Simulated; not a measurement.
**GePH₃ (quintet): correlated methods under varied settings**

Aim: run GePH₃ (quintet) at one geometry under a spread of methods and options, and see what each costs and gives.

Method: the settings change from run to run; program: unnamed code, Gaussian basis.

22 further runs of the same task are left out: 5 that didn't finish, 17 set aside as unsound or not needed. Runs told in other sessions of the task aren't counted.

**1. The geometry**

The geometry is a PBE0/def2-TZVP stationary point (not a proven minimum) of the parent state, kept for this charge and spin. No spin-orbit coupling is included. The filled d shell of Ge may be among the frozen orbitals whatever the setting's name suggests.

5 atoms, charge 0, spin multiplicity 5.

Atoms are counted from 1 here; the program's logs count them from 0.

Bond lengths: Ge1–P2 2.316 Å, Ge1–H3 1.551 Å, Ge1–H4 1.551 Å, P2–H5 1.424 Å. Angles: P2–Ge1–H3 109.5°, P2–Ge1–H4 109.5°, H3–Ge1–H4 107.1°, Ge1–P2–H5 95.1°.

Coordinates:

```xyz
5
GeH3P
Ge   -0.0520    0.0000    0.6839
P     0.1204    0.0000   -1.6253
H     0.6684   -1.2476    1.2575
H     0.6683    1.2476    1.2575
H    -1.2844    0.0000   -1.8571
```

**2. HF (UHF)/cc-pVDZ**

Contents of in.yaml:

```yaml
crystal:
  periodic: [false, false, false]
  atoms:
    - {symbol: Ge, position_ang: [-0.052048, 0.000000, 0.683893]}
    - {symbol: P, position_ang: [0.120362, 0.000000, -1.625284]}
    - {symbol: H, position_ang: [0.668361, -1.247634, 1.257545]}
    - {symbol: H, position_ang: [0.668346, 1.247644, 1.257544]}
    - {symbol: H, position_ang: [-1.284444, -0.000008, -1.857119]}
basis:
  gaussian: {orbitals: cc-pVDZ, fitting: {mean_field: def2-universal-jkfit}}
magnetization: {spin_polarized: true, initial_magnetization: 4}
hamiltonian: {xc: hf}
output: {forces: true, orbitals: {seedname: orbitals}}
```

The run is started by

```console
> dft run in.yaml --threads 1 --pin off --events-out ev --progress --plain --max-ram 2393MiB
```

Log:

```text
Functional definition: HF
  name "HF"
  cite "Fock, Z. Phys. 61, 126 (1930) doi:10.1007/BF01340294"
  parent pbe
  exchange = exact_x
  correlation = 0
448 factors; integrals over basis functions are off by at most 4.0e-1 eV
mean field evaluation 1: about -65783.7492 eV, gradient 9.0e0 eV
mean field evaluation 2: about -65784.8053 eV, gradient 3.5e0 eV
mean field evaluation 4: about -65785.1055 eV, gradient 8.3e-1 eV
mean field evaluation 8: about -65785.2134 eV, gradient 1.2e-1 eV
mean field evaluation 16: about -65785.0481 eV, gradient 4.5e-1 eV
mean field evaluation 32: about -65781.5653 eV, gradient 1.2e1 eV
mean field evaluation 64: about -65784.6123 eV, gradient 2.1e0 eV
mean field evaluation 96: about -65784.9589 eV, gradient 4.9e-1 eV
mean field -65785.21390891 eV, -2417.5620203328 hartree, gradient 1.0e-5 eV, S^2 6.020082; 1 other end points of the search recorded, 0 dependent functions left out
the calculation of the forces begins
reference -65785.21390891 eV, -2417.5620203328 hartree; 27, 23 occupied and 33, 37 virtual orbitals, 448 factors
Total energy: -65785.21390891 eV, -2417.5620203328 hartree
Atom 0 at    -0.052048     0.000000     0.683893 Å, force     0.551398     0.000007     7.650843 eV/Å
Atom 1 at     0.120362     0.000000    -1.625284 Å, force    -0.060799    -0.000003    -6.872831 eV/Å
Atom 2 at     0.668361    -1.247634     1.257545 Å, force    -0.418504    -0.037281    -0.254472 eV/Å
Atom 3 at     0.668346     1.247644     1.257544 Å, force    -0.418505     0.037275    -0.254472 eV/Å
Atom 4 at    -1.284444    -0.000008    -1.857119 Å, force     0.346411     0.000002    -0.269068 eV/Å
Dipole moment:    -0.066289    -0.000001    -0.582059 e Å
```

Wall time 2.6 s (1 thread of Arm Neoverse V1, shared host).

From the report: ⟨S²⟩ of the determinant 6.020 (pure quintet: 6.00).

**3. CCSDT(Q)/B on ROHF/STO-3G**

in.yaml: that of step 2 with these lines changed.

```diff
@@ -9,5 +9,5 @@
 basis:
-  gaussian: {orbitals: cc-pVDZ, fitting: {mean_field: def2-universal-jkfit}}
-magnetization: {spin_polarized: true, initial_magnetization: 4}
-hamiltonian: {xc: hf}
-output: {forces: true, orbitals: {seedname: orbitals}}
+  gaussian: {orbitals: STO-3G}
+magnetization: {spin_polarized: false, initial_magnetization: 4}
+correlation: {method: ccsdt_q_b, electrons: outside_noble_gas}
+scf: {lower_state_search: off}
```

Launched as before.

Log, shortened:

```text
Functional definition: HF
  name "HF"
  cite "Fock, Z. Phys. 61, 126 (1930) doi:10.1007/BF01340294"
  parent pbe
[...]
432 factors; integrals over basis functions are off by at most 3.5e-8 eV
[...]
mean field -65037.20955025 eV, -2390.0733671675 hartree, gradient 5.4e-6 eV, S^2 6.000000; 0 other end points of the search recorded, 0 dependent functions left out
19 core orbitals not correlated, not the lowest: weight in the atoms' cores, before any rotation towards them, 0.891 or more for the frozen orbitals, at most 0.181 for the correlated occupied ones
reference -65037.20955025 eV, -2390.0733671675 hartree; 8, 4 occupied and 3, 7 virtual orbitals, 432 factors
second order -1.06185310 eV of doubles, -0.03626002 eV of singles
cycle   1  -1.50518025 eV  change   -4.1e-1 eV  update   6.0e-2
[...]
cycle  18  -1.79716421 eV  change    3.8e-7 eV  update   7.8e-7
perturbative correction -0.00017838 eV, -0.0000065554 hartree
Total energy: -65039.00689283 eV, -2390.1394182894 hartree
Checks for a lower state left out: stability, starts, cluster_reference, orbital_swaps, neighbouring_geometries, increment
```

It took 2.5 s on 1 thread of Arm Neoverse V1, shared host.

From the report: correlation -1.7973 eV; T1 0.014; largest double amplitude 0.07.

**4. CASSCF(4,5)/cc-pVDZ**

in.yaml: that of step 3 with these lines changed.

```diff
@@ -9,5 +9,6 @@
 basis:
-  gaussian: {orbitals: STO-3G}
+  gaussian: {orbitals: cc-pVDZ}
 magnetization: {spin_polarized: false, initial_magnetization: 4}
-correlation: {method: ccsdt_q_b, electrons: outside_noble_gas}
-scf: {lower_state_search: off}
+correlation: {active_space: {window: {electrons: 4, orbitals: 5}, states: [{multiplicity: 5, weights: [1, 0.5, 1, 1]}]}}
+accuracy: high
+output: {forces: true}
```

Same command.

Log, shortened:

```text
Functional definition: HF
  name "HF"
  cite "Fock, Z. Phys. 61, 126 (1930) doi:10.1007/BF01340294"
  parent pbe
[...]
1305 factors; integrals over basis functions are off by at most 4.4e-9 eV
[...]
mean field -65785.04781649 eV, -2417.5559165489 hartree, gradient 4.5e-8 eV, S^2 6.000000; 6 other end points of the search recorded, 0 dependent functions left out
reference -65785.04781649 eV, -2417.5559165489 hartree; 27, 23 occupied and 33, 37 virtual orbitals, 1305 factors
state -65784.83097845 eV, -2417.5479478982 hartree
state -65784.17518396 eV, -2417.5238478951 hartree
state -65778.21326881 eV, -2417.3047515546 hartree
state -65777.84933842 eV, -2417.2913773594 hartree
[...]
Total energy: -65780.85176505 eV, -2417.4017145028 hartree
Atom 0 at    -0.052048     0.000000     0.683893 Å, force     1.717444     0.000013     5.082569 eV/Å
Atom 1 at     0.120362     0.000000    -1.625284 Å, force     3.273513     0.000018    -4.027989 eV/Å
Atom 2 at     0.668361    -1.247634     1.257545 Å, force    -0.722974    -0.066520     0.003616 eV/Å
Atom 3 at     0.668346     1.247644     1.257544 Å, force    -0.722975     0.066511     0.003616 eV/Å
Atom 4 at    -1.284444    -0.000008    -1.857119 Å, force    -3.545008    -0.000022    -1.061812 eV/Å
Dipole moment:     0.193293     0.000001    -0.078469 e Å
```

It took 7.5 s on 1 thread of Arm Neoverse V1, shared host.

From the report: 5 determinants; active occupations (of the averaged states) 1.00, 0.86, 0.71, 0.71, 0.71.

**5. CCSD(T) on ROHF/cc-pVDZ**

in.yaml: that of step 4 with these lines changed.

```diff
@@ -11,4 +11,2 @@
 magnetization: {spin_polarized: false, initial_magnetization: 4}
-correlation: {active_space: {window: {electrons: 4, orbitals: 5}, states: [{multiplicity: 5, weights: [1, 0.5, 1, 1]}]}}
-accuracy: high
-output: {forces: true}
+correlation: {method: ccsd_t, electrons: valence}
```

The command is unchanged.

Log, shortened:

```text
Functional definition: HF
  name "HF"
  cite "Fock, Z. Phys. 61, 126 (1930) doi:10.1007/BF01340294"
  parent pbe
[...]
651 factors; integrals over basis functions are off by at most 9.7e-4 eV
[...]
mean field -65785.04766846 eV, -2417.5559111090 hartree, gradient 2.0e-6 eV, S^2 6.000000; 7 other end points of the search recorded, 0 dependent functions left out
[...]
determinant -65785.04766846 eV, -2417.5559111090 hartree, with singles and doubles -65791.45670811 eV, -2417.7914389718 hartree
determinant -65783.51572194 eV, -2417.4996131129 hartree, with singles and doubles -65789.83446908 eV, -2417.7318227874 hartree
14 core orbitals not correlated: weight in the atoms' cores, before any rotation towards them, 1.000 or more for the frozen orbitals, at most 0.000 for the correlated occupied ones
reference -65785.04766846 eV, -2417.5559111090 hartree; 13, 9 occupied and 33, 37 virtual orbitals, 651 factors
second order -5.19707449 eV of doubles, -0.10103087 eV of singles
cycle   1  -6.41001026 eV  change   -9.7e-4 eV  update   4.9e-3
[...]
cycle  10  -6.41623707 eV  change   -1.8e-5 eV  update   1.6e-5
perturbative correction -0.19148746 eV, -0.0070370345 hartree
Total energy: -65791.65539300 eV, -2417.7987405069 hartree
```

Wall time 14 s (1 thread of Arm Neoverse V1, shared host).

From the report: correlation -6.6077 eV; T1 0.027; largest double amplitude 0.04.

**6. NEVPT2(4,6)/cc-pVDZ**

in.yaml: that of step 5 with these lines changed.

```diff
@@ -11,2 +11,2 @@
 magnetization: {spin_polarized: false, initial_magnetization: 4}
-correlation: {method: ccsd_t, electrons: valence}
+correlation: {method: sc_nevpt2, electrons: outside_noble_gas, active_space: {window: {electrons: 4, orbitals: 6}}}
```

Launched as before.

Log, shortened:

```text
Functional definition: HF
  name "HF"
  cite "Fock, Z. Phys. 61, 126 (1930) doi:10.1007/BF01340294"
  parent pbe
[...]
651 factors; integrals over basis functions are off by at most 9.7e-4 eV
[...]
mean field -65785.04766846 eV, -2417.5559111090 hartree, gradient 2.0e-6 eV, S^2 6.000000; 6 other end points of the search recorded, 0 dependent functions left out
reference -65785.04766846 eV, -2417.5559111090 hartree; 27, 23 occupied and 33, 37 virtual orbitals, 651 factors
state -65785.15872309 eV, -2417.5599922916 hartree
state -65785.15872309 eV, -2417.5599922916 hartree; corrected -65789.75287368 eV, -2417.7288242115 hartree
state -65785.13726158 eV, -2417.5592035956 hartree
state -65785.13726158 eV, -2417.5592035956 hartree; corrected -65789.75415302 eV, -2417.7288712264 hartree
state -65785.13726158 eV, -2417.5592035956 hartree; corrected -65789.75415302 eV, -2417.7288712264 hartree
WARN: the results are in doubt because another end's mean lies 0.021 eV lower, and its corrected mean 0.001 eV higher
Total energy: -65789.75415302 eV, -2417.7288712264 hartree
In doubt: another end's mean lies 0.021 eV lower, and its corrected mean 0.001 eV higher
```

It took 9.5 s on 1 thread of Arm Neoverse V1, shared host.

From the report: 10 determinants; active occupations 1.00, 1.00, 1.00, 1.00, 0.00, 0.00. The program marks this result as in doubt; its last lines say why.

**7. BCCD(T)/def2-mTZVP**

in.yaml: that of step 6 with these lines changed.

```diff
@@ -9,4 +9,7 @@
 basis:
-  gaussian: {orbitals: cc-pVDZ}
-magnetization: {spin_polarized: false, initial_magnetization: 4}
-correlation: {method: sc_nevpt2, electrons: outside_noble_gas, active_space: {window: {electrons: 4, orbitals: 6}}}
+  gaussian: {orbitals: def2-mTZVP}
+magnetization: {spin_polarized: true, initial_magnetization: 4}
+hamiltonian: {xc: {name: B3LYP}}
+correlation: {method: bccd_t, electrons: outside_noble_gas}
+accuracy: high
+output: {forces: true}
```

Launched as before.

Log, shortened:

```text
Functional definition: B3LYP
  name "B3LYP"
  cite "Stephens, Devlin, Chabalowski & Frisch, J. Phys. Chem. 98, 11623 (1994) doi:10.1021/j100096a001"
  cite "Becke, Phys. Rev. A 38, 3098 (1988) doi:10.1103/PhysRevA.38.3098"
  cite "Lee, Yang & Parr, Phys. Rev. B 37, 785 (1988) doi:10.1103/PhysRevB.37.785"
  cite "Vosko, Wilk & Nusair, Can. J. Phys. 58, 1200 (1980) doi:10.1139/p80-159"
[...]
1231 factors; integrals over basis functions are off by at most 4.6e-9 eV
[...]
mean field -65849.67087886 eV, -2419.9307702879 hartree, gradient 7.5e-8 eV, S^2 6.005626; 5 other end points of the search recorded, 0 dependent functions left out
19 core orbitals not correlated: weight in the atoms' cores, before any rotation towards them, 0.999 or more for the frozen orbitals, at most 0.000 for the correlated occupied ones
reference -65785.16133404 eV, -2417.5600882421 hartree; 8, 4 occupied and 40, 44 virtual orbitals, 1231 factors
second order -4.44969628 eV of doubles, -0.32945889 eV of singles
cycle   1  -5.35007838 eV  change   -5.7e-1 eV  update   7.3e-2
[...]
cycle  36  -5.62507761 eV  change   1.5e-10 eV  update   1.1e-9
perturbative correction -0.16214572 eV, -0.0059587452 hartree
[...]
Total energy: -65790.94855736 eV, -2417.7727647765 hartree
Atom 0 at    -0.052048     0.000000     0.683893 Å, force     0.203653     0.000004     6.162766 eV/Å
Atom 1 at     0.120362     0.000000    -1.625284 Å, force     0.113991    -0.000002    -5.887514 eV/Å
Atom 2 at     0.668361    -1.247634     1.257545 Å, force    -0.176541    -0.429673     0.030729 eV/Å
Atom 3 at     0.668346     1.247644     1.257544 Å, force    -0.176546     0.429671     0.030728 eV/Å
Atom 4 at    -1.284444    -0.000008    -1.857119 Å, force     0.035443     0.000000    -0.336709 eV/Å
Dipole moment:    -0.037873    -0.000000    -0.368465 e Å
```

Run time: 53 s. Hardware: 1 thread of Arm Neoverse V1, shared host; peak memory 0.54 GiB.

From the report: ⟨S²⟩ of the determinant 6.006 (pure quintet: 6.00); correlation -5.7872 eV; largest double amplitude 0.04.

**8. The runs in one table**

Where basis and cores are those of an earlier UCCSDT(Q)/cc-pVDZ run (-65791.1492 eV), and the records show the same count of frozen orbitals and kind of state, the miss against it is given; a blank cell means that this couldn't be shown. † marks a result that the program doubts.

| level | correlated | functions | energy (eV) | from UCCSDT(Q) (meV) | time |
| --- | --- | --- | --- | --- | --- |
| HF (UHF)/cc-pVDZ |  | 60 | -65785.2139 | 5935.3 | 2.6 s |
| CCSDT(Q)/B on ROHF/STO-3G | outside noble gas | 30 | -65039.0069 |  | 2.5 s |
| CASSCF(4,5)/cc-pVDZ (mean of several states) |  | 60 | -65780.8518 |  | 7.5 s |
| CCSD(T) on ROHF/cc-pVDZ | valence | 60 | -65791.6554 |  | 14 s |
| NEVPT2(4,6)/cc-pVDZ † | outside noble gas | 60 | -65789.7542 | 1395.0 | 9.5 s |
| BCCD(T)/def2-mTZVP (on B3LYP orbitals) | outside noble gas | 67 | -65790.9486 |  | 53 s |

**9. Results**

| quantity | value |
| --- | --- |
| runs | 6 |
| quickest | CCSDT(Q)/B on ROHF/STO-3G, 2.5 s |
| slowest | BCCD(T)/def2-mTZVP (on B3LYP orbitals), 53 s |

**Reading.** Total energies in different bases, with other cores or another treatment of relativity can't be set against each other. «valence» and «outside noble gas» are the program's key words; the logs give how many orbitals each freezes, and for Ga to Kr the 3d shell needn't follow the word's plain sense. BCCD(T)/def2-mTZVP (on B3LYP orbitals) took 21 times as long as CCSDT(Q)/B on ROHF/STO-3G; the jobs differ in more than the method. Hartree-Fock, CASSCF and CASCI lack dynamic correlation by design.
